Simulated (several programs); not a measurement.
InCl (Cmcm) from semi-empirical methods to plane-wave DFT

A 4-atom cell of InCl (Cmcm) from a materials database, relaxed with r2SCAN+rVV10 in the unnamed code, was computed with several methods. The symmetry is Cmcm (No. 63, orthorhombic); conventional cell a = 4.196 Å, b = 12.124 Å, c = 4.428 Å, 28.16 Å³ an atom. In is surrounded by 5 Cl at 2.81–3.12 Å; Cl is surrounded by 5 In at 2.81–3.12 Å. No spin polarisation and no zero-point or thermal motion.

```
In Cl
1.0
     2.09779   -6.06216    0.00000
     2.09779    6.06216    0.00000
     0.00000    0.00000    4.42834
In Cl
2 2
Direct
  0.39243 0.60757 0.25789
  0.60757 0.39243 0.75789
  0.16042 0.83958 0.25811
  0.83958 0.16042 0.75811
```

Gaps and times are for a single point on this cell; volume and bulk modulus come from each method's own relaxation or energy curve at fixed shape, which is too stiff where a cell has free coordinates or axes. Times are rough, from shared hosts (Arm Neoverse V1), and each method has its own mesh and cell size. A double dagger marks a value from a curve with shape and coordinates held. PM7 (MOPAC), GFN2-xTB (tblite) treat a cluster of cells at its zone centre, which samples few k points: where these miss a band edge, the gap comes out too large for that reason alone. Gaps from k meshes are read at a limited set of points (mesh, symmetry points, PBE's band edges), so each method's own least gap may be somewhat smaller. xTB and the PM methods were fitted mostly to molecules, and can miss a solid's gap by electronvolts. Minimal bases can be far off for gaps. Curves at held shape can't give the bulk modulus of a layered or molecular crystal, so none is listed. GLLB-SC's gap includes the derivative discontinuity. G0W0 is at finite bands, cutoff and mesh. d marks a direct gap, i an indirect one (no mark: not told apart), a dash a value that wasn't computed or didn't pass its checks.

```csv
method,kind,gap (eV),own volume (Å³/atom),bulk modulus (GPa),atoms computed,processor time
PBE-D3(BJ),semilocal,–,32.48,–,4,–
r2SCAN+rVV10,semilocal,–,28.16,–,4,–
PBE-D4,semilocal,–,32.71,–,4,–
light PBE (260 eV and a coarse mesh),light plane-wave,1.05 i,–,–,4,1.8 s
GFN2-xTB (tblite),tight binding,2.60,–,–,cluster,–
PBE/single zeta (GPAW),small basis,0.96 i,–,–,4,–
PBE/SZV (CP2K),small basis,0.97 i,–,–,4,–
PBE,semilocal,1.03 i,–,–,4,–
LDA,semilocal,0.97 i,–,–,4,–
r2SCAN,semilocal,1.20 i,–,–,4,–
PBE/DZVP (CP2K),small basis,1.01 i,30.56‡,–,4,–
GLLB-SC (GPAW),model potential,1.84,–,–,4,–
PM7 (MOPAC),semi-empirical,8.04,–,–,cluster,–
PBE+SOC,semilocal,1.01 i,–,–,4,–
PBE0,hybrid,2.02 i,–,–,4,–
HSE06,hybrid,1.44 i,–,–,4,–
G0W0@PBE (120 eV screening cutoff),many-body,1.83,–,–,4,–
G0W0@r2SCAN (140 eV screening cutoff),many-body,2.04,–,–,4,–
```

Against HSE06 (1.44 eV) and with closed or daggered gaps left aside, the nearest gap at the points sampled is that of r2SCAN (-0.24 eV) and the farthest that of PM7 (MOPAC) (+6.60 eV). HSE06 is only a yardstick of convenience, and nearness to it can be luck.

Runs without a result: GFN1-xTB (tblite) (single point).

Only the rows marked +SOC include spin-orbit coupling.
